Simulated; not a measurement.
# HgSe: response to strain

Aim: deform HgSe (equal xx and yy strain of -2 %) and compute stress, forces and field gradients with LAPW, PAW and all-electron datasets made for the crystal.

Program: an electronic-structure code. Level of theory: DFT PBEsol, scalar-relativistic. These are calculated values, not measurements.

### Step 1. The starting structure

The structure is cubic, space group F-43m (No. 216). Conventional cell: a = 6.072 Å, b = 6.072 Å, c = 6.072 Å, α = 90.00°, β = 90.00°, γ = 90.00°. Hg (site symmetry -43m) is surrounded by 4 Se at 2.63 Å. Se (site symmetry -43m) is surrounded by 4 Hg at 2.63 Å.

Coordinates:

```
CELL_PARAMETERS angstrom
0.00000 3.03600 3.03600
3.03600 0.00000 3.03600
3.03600 3.03600 0.00000
ATOMIC_POSITIONS crystal
Hg 0.00000 0.00000 0.00000
Se 0.75000 0.75000 0.75000
```

Atoms are numbered in the order of the input: Hg1, Se2.

### Step 2. After the deformation

Space group F-43m before, I-4m2 after.

### Step 3. LAPW, all electrons

input.yaml

```yaml
crystal:
  lattice:
    - [0.0, 2.97528, 3.036]
    - [2.97528, 0.0, 3.036]
    - [2.97528, 2.97528, 0.0]
  atoms:
    - { symbol: Hg, position: [0.0, 0.0, 0.0] }
    - { symbol: Se, position: [0.75, 0.75, 0.75] }
kpoints:
  mp_grid: { grid: [8, 8, 8] }
  band_path:
    path:
      - [0.0, 0.0, 0.0]
      - [0.5, 0.0, 0.5]
      - [0.75, 0.25, 0.5]
      - [0.5, 0.5, 0.5]
      - [0.0, 0.0, 0.0]
      - [0.5, 0.5, 0.0]
      - [0.62995, 0.62995, 0.2599]
      - [0.37005, 0.37005, 0.7401]
      - [0.0, 0.0, 0.0]
    npoints: 5
scf:
  occupations: { method: fermi_dirac, width: 0.01 }
hamiltonian:
  xc: pbesol
  pseudopotentials: { kind: all_electron, lapw: { basis_error: 0.0005 } }
output:
  forces: true
  stress: true
  eigenvalues: true
```

The run is started by

```sh
$ dft run input.yaml --threads 1 --pin off --max-ram 3072MiB --backend cpu --events-out ev --progress --plain --runs-dir out
```

Log:

```text
LAPW: plane waves up to 9.035 Å⁻¹, error target 5.0e-4 eV per atom; small_component_spin mean_spin; Se in spheres of 1.244 Å, 24 of its electrons in bands, Dirac shells []; Hg in spheres of 1.350 Å, 44 of its electrons in bands, Dirac shells []
Engine: dft
Pseudopotentials: kind: all_electron
Pseudopotential: Hg, LAPW, valence charge 44, Koelling and Harmon's equation, gaussian nucleus
Pseudopotential: Se, LAPW, valence charge 24, Koelling and Harmon's equation, gaussian nucleus
Functional definition: PBEsol
  exchange = pbesol_x
  correlation = pbesol_c
Crystal: 2 atoms, lattice volume = 53.751 Å³
Basis set: ecut = 311.0093157740213 eV, 661 PW (Γ), exchange–correlation at level 2
Bands: 41, of which v1, the nominal top of the filled ones, is band 34 counted from 1 (33 counted from 0)
Symmetry: 8 space group operations
Space group: I-4m2 (ITA 119), of the structure as read, at distance tolerance 3.8e-5 Å
k-points: 59 of 512 (time reversal used)
Non-local potential: Hg, projectors of the file, none
Non-local potential: Se, projectors of the file, none
Initial density: superposition of atomic densities (chi_scale 0.1, normalization cell, long waves kept (reshape's long-wave potential 0.00 eV rms))
Initial wavefunctions: plane waves of lowest kinetic energy (no species holds an atomic orbital)
Functional: x = pbesol(κ = 0.804, μ = 0.12345679012345678), c = pbesol(β = 0.046)
iter 1 solved again at ethr=1.01e-3 eV; its pass at ethr=1.00e-1 eV (dr2=6.84e-1 eV) is discarded
SCF iter   1: F=—  HF=-599765.913424 eV  |F-HF|=—  |Δ(HF+E_count)|=         —  Δρ=2.62e-2  dr2=6.85e-1  ethr=1.01e-3  ⟨swp⟩=2.0  Hψ=14941  notcnv=0
preconditioner: auto → none  [insulator: Δε(μ)=0.638 eV  Ē_g=13.502 eV  σ=0.010 eV  W_gap=0.50  n_scr=14 (ndim 8)  ℏωp=21.5 eV  f_vac=0.322  D(μ)=0.20/eV (n_scr^D=0)  ε∞_Penn≈3.5]
iter 2 solved again at ethr=3.74e-5 eV; its pass at ethr=1.01e-3 eV (dr2=2.54e-2 eV) is discarded
SCF iter   2: F=—  HF=-599765.647379 eV  |F-HF|=—  |Δ(HF+E_count)|=   2.66e-1  Δρ=7.02e-3  dr2=2.55e-2  ethr=3.74e-5  ⟨swp⟩=2.0  Hψ=12844  notcnv=0
SCF iter   3: F=—  HF=-599765.601307 eV  |F-HF|=—  |Δ(HF+E_count)|=   4.61e-2  Δρ=4.16e-3  dr2=7.77e-3  ethr=3.74e-5  ⟨swp⟩=2.9  Hψ=7571  notcnv=0
SCF iter   4: F=—  HF=-599765.599565 eV  |F-HF|=—  |Δ(HF+E_count)|=         —  Δρ=1.14e-3  dr2=5.09e-4  ethr=1.14e-5  ⟨swp⟩=2.0  Hψ=7434  notcnv=0
the basis was enlarged: its passes take 198.5 KiB over the memory plan, 1 of 1 planned eigensolver slots
SCF iter   5: F=—  HF=-599765.599457 eV  |F-HF|=—  |Δ(HF+E_count)|=   1.08e-4  Δρ=1.42e-4  dr2=5.40e-6  ethr=7.48e-7  ⟨swp⟩=2.0  Hψ=7022  notcnv=0
SCF iter   6: F=—  HF=-599765.599459 eV  |F-HF|=—  |Δ(HF+E_count)|=   1.53e-6  Δρ=3.11e-5  dr2=3.74e-7  ethr=7.94e-9  ⟨swp⟩=2.1  Hψ=7025  notcnv=0
SCF iter   7: F=-599765.599459 eV  HF=-599765.599459 eV  |F-HF|=2.56e-8  |Δ(HF+E_count)|=   1.92e-7  Δρ=6.05e-6  dr2=1.12e-8  ethr=5.50e-10  ⟨swp⟩=3.0  Hψ=7254  notcnv=0
SCF 1 converged in 7 iterations: F = -599765.599459 eV  dr2 = 1.12e-8
NSCF: frozen V_eff on 41 k-points
SCF converged after 7 iterations
Free energy (F): -599765.599459 eV
Harris-Foulkes:  -599765.599459 eV  (|F-HF|=2.56e-8)
Internal energy: -599765.599405 eV  (E = F + TS)
E sigma→0 (E₀):  -599765.599432 eV
Entropy (-TS):   -0.000054 eV (-0.027 meV/atom)
Fermi energy:    11.171317 eV
--- Per-component energies (eV) ---
  E_band       = -6482.705440
  E_kinetic    = 678149.593397
  E_xc         = -12339.769967
  E_electrostatic = -1265575.422835  (all electrons and nuclei)
  E_smearing   = -0.000054  (= −TS)
  E_closure    = 0.000000  (closes the sum)
  E_atoms      = -599760.826423  (free atoms, spherical and without spin; not in F)
  Σ components = -599765.599459   (vs F -599765.599459, Δ=0.00e0)
  Basis errors (estimates in eV, not in F): energy 2.2e-4 per atom: plane waves 2.0e-4 (1.2e-4 summed), levels above the bands 0.0e0, relativity 1.3e-8, radial functions 1.9e-5, core shells 5.8e-8; eigenvalues (radial functions only) 6.4e-7; not estimated: angular momenta, meshes, grids; target (lapw.basis_error) 5.0e-4; muffin-tin radii Se 1.244 Å, Hg 1.350 Å
--- Forces (eV/Å), atoms counted from 1 ---
  atom   1  Hg     0.00000000    -0.00000000     0.00000000
  atom   2  Se    -0.00000000    -0.00000000    -0.00000000
  max |Σ_I F_I| component: 2.78e-17 eV/Å
--- Stress (GPa, compression-positive) ---
        4.415062      -0.000000      -0.000000
       -0.000000       4.415062       0.000000
       -0.000000       0.000000       4.215172
  P = ⅓ Tr σ = 4.3484 GPa (43.484 kbar)
--- Band table (eV; the first three rows and the last of 59) ---
  k-point 0: bands = ["-333.5912", "-333.5888", "-333.5881", "-333.5863", "-333.5863", "-196.4540", "-136.1207", "-136.1175", "-136.1175", "-103.5688", "-81.5126", "-81.5126", "-81.5098", "-81.5098", "-81.5092", "-81.5092", "-81.5083", "-51.9835", "-51.9834", "-51.9834", "-36.5539", "-36.5539", "-36.5512", "-36.5506", "-36.5472", "-2.6854", "3.6781", "3.6897", "3.6897", "4.5058", "4.5289", "10.1693", "11.0980", "11.1713", "11.1713", "16.5111", "16.5167", "16.5167", "19.5516", "22.3899", "22.6548"]
  k-point 1: bands = ["-333.5912", "-333.5888", "-333.5881", "-333.5863", "-333.5863", "-196.4540", "-136.1207", "-136.1175", "-136.1175", "-103.5688", "-81.5126", "-81.5126", "-81.5098", "-81.5098", "-81.5092", "-81.5092", "-81.5083", "-51.9836", "-51.9835", "-51.9834", "-36.5540", "-36.5540", "-36.5512", "-36.5506", "-36.5472", "-2.6108", "3.7052", "3.7197", "3.7239", "4.5042", "4.5246", "9.2355", "10.9434", "10.9975", "11.7457", "16.1553", "16.7412", "16.7573", "20.5627", "21.4536", "21.6518"]
  k-point 2: bands = ["-333.5912", "-333.5888", "-333.5881", "-333.5863", "-333.5863", "-196.4540", "-136.1207", "-136.1175", "-136.1175", "-103.5688", "-81.5126", "-81.5126", "-81.5098", "-81.5098", "-81.5092", "-81.5092", "-81.5083", "-51.9837", "-51.9835", "-51.9834", "-36.5540", "-36.5540", "-36.5513", "-36.5506", "-36.5472", "-2.4245", "3.7863", "3.8005", "3.8492", "4.5142", "4.5260", "7.7565", "10.5468", "10.6124", "12.1685", "16.3948", "17.1319", "17.1926", "20.5065", "21.2239", "21.2838"]
  k-point 58: bands = ["-333.5912", "-333.5888", "-333.5881", "-333.5863", "-333.5863", "-196.4540", "-136.1207", "-136.1175", "-136.1175", "-103.5688", "-81.5126", "-81.5126", "-81.5098", "-81.5098", "-81.5092", "-81.5092", "-81.5083", "-51.9841", "-51.9836", "-51.9836", "-36.5540", "-36.5540", "-36.5516", "-36.5506", "-36.5471", "-1.9707", "3.8109", "4.2537", "4.2537", "4.6479", "4.8923", "5.7280", "8.6733", "8.6733", "13.9701", "14.0170", "19.4477", "21.1586", "21.1586", "22.7465", "24.2665"]
```

It took 66 s on 1 thread of Arm Neoverse V1, shared host; peak memory 0.45 GiB.

This run gives: pressure 4.35 GPa; no gap.

### Step 4. Frozen-core PAW

input.yaml

```yaml
crystal:
  lattice:
    - [0.0, 2.97528, 3.036]
    - [2.97528, 0.0, 3.036]
    - [2.97528, 2.97528, 0.0]
  atoms:
    - { symbol: Hg, position: [0.0, 0.0, 0.0] }
    - { symbol: Se, position: [0.75, 0.75, 0.75] }
kpoints:
  mp_grid: { grid: [8, 8, 8] }
scf:
  occupations: { method: fermi_dirac, width: 0.01 }
hamiltonian:
  xc: pbesol
  pseudopotentials: { kind: paw }
output:
  forces: true
  stress: true
  eigenvalues: true
  efg: { contact_densities: true }
```

The run is started by

```sh
$ dft run input.yaml --threads 1 --pin off --max-ram 3072MiB --backend cpu --events-out ev --progress --plain --runs-dir out
```

Log:

```text
Hg: output.efg is read without spin–orbit coupling, which moves field gradients at and beside such atoms by some per cent and up to a factor of two; PAW files take it under magnetization.noncollinear and magnetization.spin_orbit
Engine: dft
Pseudopotentials: kind: paw
Pseudopotential: Hg, paw, valence charge 20, recommended cutoff 420 eV (normal)
Pseudopotential: Se, paw, valence charge 16, recommended cutoff 420 eV (normal)
Functional definition: PBEsol
  exchange = pbesol_x
  correlation = pbesol_c
Crystal: 2 atoms, lattice volume = 53.751 Å³
Basis set: ecut = 420 eV, 1047 PW (Γ), exchange–correlation on 60×60×60 points (8 copies of the dense FFT grid, shifted against one another)
Bands: 22, of which v1, the nominal top of the filled ones, is band 18 counted from 1 (17 counted from 0)
Symmetry: 8 space group operations
Space group: I-4m2 (ITA 119), of the structure as read, at distance tolerance 3.8e-5 Å
k-points: 59 of 512 (time reversal used)
Non-local potential: Hg, projectors of the file, l = 0: 3, l = 1: 2, l = 2: 2, l = 3: 1
Non-local potential: Se, projectors of the file, l = 0: 2, l = 1: 2, l = 2: 3, l = 3: 1
PAW form: soft (Blöchl's): semilocal exchange-correlation on the pseudo side does not see the compensation charge
PAW frozen core: Hg, regenerated for the run's functional, and the local potential with it (the file was generated under x = pbe(κ = 0.804, μ = 0.2195149727645171), c = pbe(β = 0.06672455060314922))
PAW frozen core: Se, regenerated for the run's functional, and the local potential with it (the file was generated under x = pbe(κ = 0.804, μ = 0.2195149727645171), c = pbe(β = 0.06672455060314922))
PAW one-centre angular grid: Hg, 590 points (default); XC on 64 Gauss nodes
PAW one-centre angular grid: Se, 590 points (default); XC on 64 Gauss nodes
Initial density: superposition of atomic densities (neutral atoms: chi_scale 0, normalization atom), corrected by the library's trained network
Initial wavefunctions: pseudopotential atomic-orbital guess
Functional: x = pbesol(κ = 0.804, μ = 0.12345679012345678), c = pbesol(β = 0.046)
SCF iter   1: F=—  HF=-19092.580491 eV  |F-HF|=—  |Δ(HF+E_count)|=         —  Δρ=3.39e-3  dr2=9.44e-3  ethr=1.77e-3  ⟨swp⟩=6.0  Hψ=5745  notcnv=0
preconditioner: auto → none  [insulator: Δε(μ)=0.555 eV  Ē_g=11.452 eV  σ=0.010 eV  W_gap=0.50  n_scr=14 (ndim 8)  ℏωp=21.5 eV  f_vac=0.179  D(μ)=0.20/eV (n_scr^D=0)  ε∞_Penn≈4.5]
SCF iter   2: F=—  HF=-19092.578604 eV  |F-HF|=—  |Δ(HF+E_count)|=   1.89e-3  Δρ=1.04e-3  dr2=3.28e-4  ethr=2.62e-5  ⟨swp⟩=2.1  Hψ=2543  notcnv=0
SCF iter   3: F=—  HF=-19092.578663 eV  |F-HF|=—  |Δ(HF+E_count)|=   5.92e-5  Δρ=5.03e-4  dr2=8.65e-5  ethr=9.12e-7  ⟨swp⟩=2.0  Hψ=2360  notcnv=0
SCF iter   4: F=—  HF=-19092.578714 eV  |F-HF|=—  |Δ(HF+E_count)|=   5.16e-5  Δρ=1.61e-4  dr2=1.33e-5  ethr=2.40e-7  ⟨swp⟩=2.0  Hψ=2044  notcnv=0
SCF iter   5: F=—  HF=-19092.578716 eV  |F-HF|=—  |Δ(HF+E_count)|=   1.66e-6  Δρ=3.30e-5  dr2=5.93e-7  ethr=3.68e-8  ⟨swp⟩=2.4  Hψ=2014  notcnv=0
SCF iter   6: F=-19092.578716 eV  HF=-19092.578716 eV  |F-HF|=4.59e-8  |Δ(HF+E_count)|=   1.61e-7  Δρ=1.02e-5  dr2=2.55e-8  ethr=2.78e-10  ⟨swp⟩=5.2  Hψ=5708  notcnv=0
SCF 1 converged in 6 iterations: F = -19092.578716 eV  dr2 = 2.55e-8
SCF converged after 6 iterations
Free energy (F): -19092.578716 eV
Harris-Foulkes:  -19092.578716 eV  (|F-HF|=4.59e-8)
Internal energy: -19092.578662 eV  (E = F + TS)
E sigma→0 (E₀):  -19092.578689 eV
Entropy (-TS):   -0.000054 eV (-0.027 meV/atom)
Fermi energy:    9.528048 eV
--- Per-component energies (eV) ---
  E_band       = -855.317390
  E_kinetic    = 723.185215
  E_local      = -5679.841534  (includes V_loc(G=0)·N_el)
  E_nonlocal   = -515.886061
  E_hartree    = 2601.104398
  E_xc         = -322.410919
  E_vxc        = -359.997152  (∫ρ·V_xc dr)
  E_paw        = -11668.312189  (= ΣΔE_a)
  E_vpaw       = -224.986759  (= ΣTr[D̂ρ^β])
  E_aug_tail   = 0.000312  (compensation charges beyond the density's cutoff)
  E_ewald      = -4231.754986
  E_core_change = 1.337102  (= ΣΔE_core)
  E_smearing   = -0.000054  (= −TS)
  E_closure    = -0.000000  (closes the sum)
  Σ components = -19092.578716   (vs F -19092.578716, Δ=0.00e0)
--- Forces (eV/Å), atoms counted from 1 ---
  atom   1  Hg    -0.00000000     0.00000000    -0.00000000
  atom   2  Se     0.00000000     0.00000000    -0.00000000
  max |Σ_I F_I| component: 2.08e-17 eV/Å
--- Stress (GPa, compression-positive) ---
        4.395637       0.000000       0.000000
        0.000000       4.395637       0.000000
        0.000000       0.000000       4.194920
  P = ⅓ Tr σ = 4.3287 GPa (43.287 kbar)
--- PAW observables at the nuclei: V_zz in 10²¹ V/m², potentials from the cell's mean, atoms counted from 1 ---
  atom   1  Hg V_zz =    -1.267077   η = 0.0000   by run symmetry: allowed
            electrostatic potential = -16789.318371 V   contact ρ = 14111503.468348 e/Å³
  atom   2  Se V_zz =    +0.655512   η = 0.0000   by run symmetry: allowed
            electrostatic potential = -4711.728837 V   contact ρ = 262400.268072 e/Å³
--- Band table (eV; the first three rows and the last of 59) ---
  k-point 0: bands = ["-105.2099", "-53.6243", "-53.6243", "-53.6243", "-38.2093", "-38.2093", "-38.2064", "-38.2059", "-38.2022", "-4.3290", "2.0350", "2.0467", "2.0467", "2.8631", "2.8862", "8.5254", "9.4547", "9.5280", "9.5280", "14.8676", "14.8732", "14.8732"]
  k-point 1: bands = ["-105.2099", "-53.6244", "-53.6243", "-53.6243", "-38.2093", "-38.2093", "-38.2064", "-38.2059", "-38.2022", "-4.2543", "2.0621", "2.0767", "2.0809", "2.8615", "2.8819", "7.5920", "9.3001", "9.3542", "10.1020", "14.5120", "15.0977", "15.1137"]
  k-point 2: bands = ["-105.2099", "-53.6246", "-53.6244", "-53.6244", "-38.2094", "-38.2093", "-38.2064", "-38.2059", "-38.2022", "-4.0680", "2.1433", "2.1576", "2.2061", "2.8716", "2.8833", "6.1131", "8.9034", "8.9690", "10.5248", "14.7515", "15.4883", "15.5491"]
  k-point 58: bands = ["-105.2099", "-53.6249", "-53.6245", "-53.6245", "-38.2093", "-38.2093", "-38.2067", "-38.2059", "-38.2022", "-3.6140", "2.1675", "2.6111", "2.6111", "3.0050", "3.2497", "4.0848", "7.0296", "7.0296", "12.3269", "12.3739", "17.8040", "19.5145"]
```

Wall time 7.8 s (1 thread of Arm Neoverse V1, shared host); peak memory 0.43 GiB.

In short: pressure 4.33 GPa; no gap; Vzz Hg1 -1.27 (η = 0.00), Se2 0.66 (η = 0.00) (10²¹ V/m²).

[end of part 1 of 2]
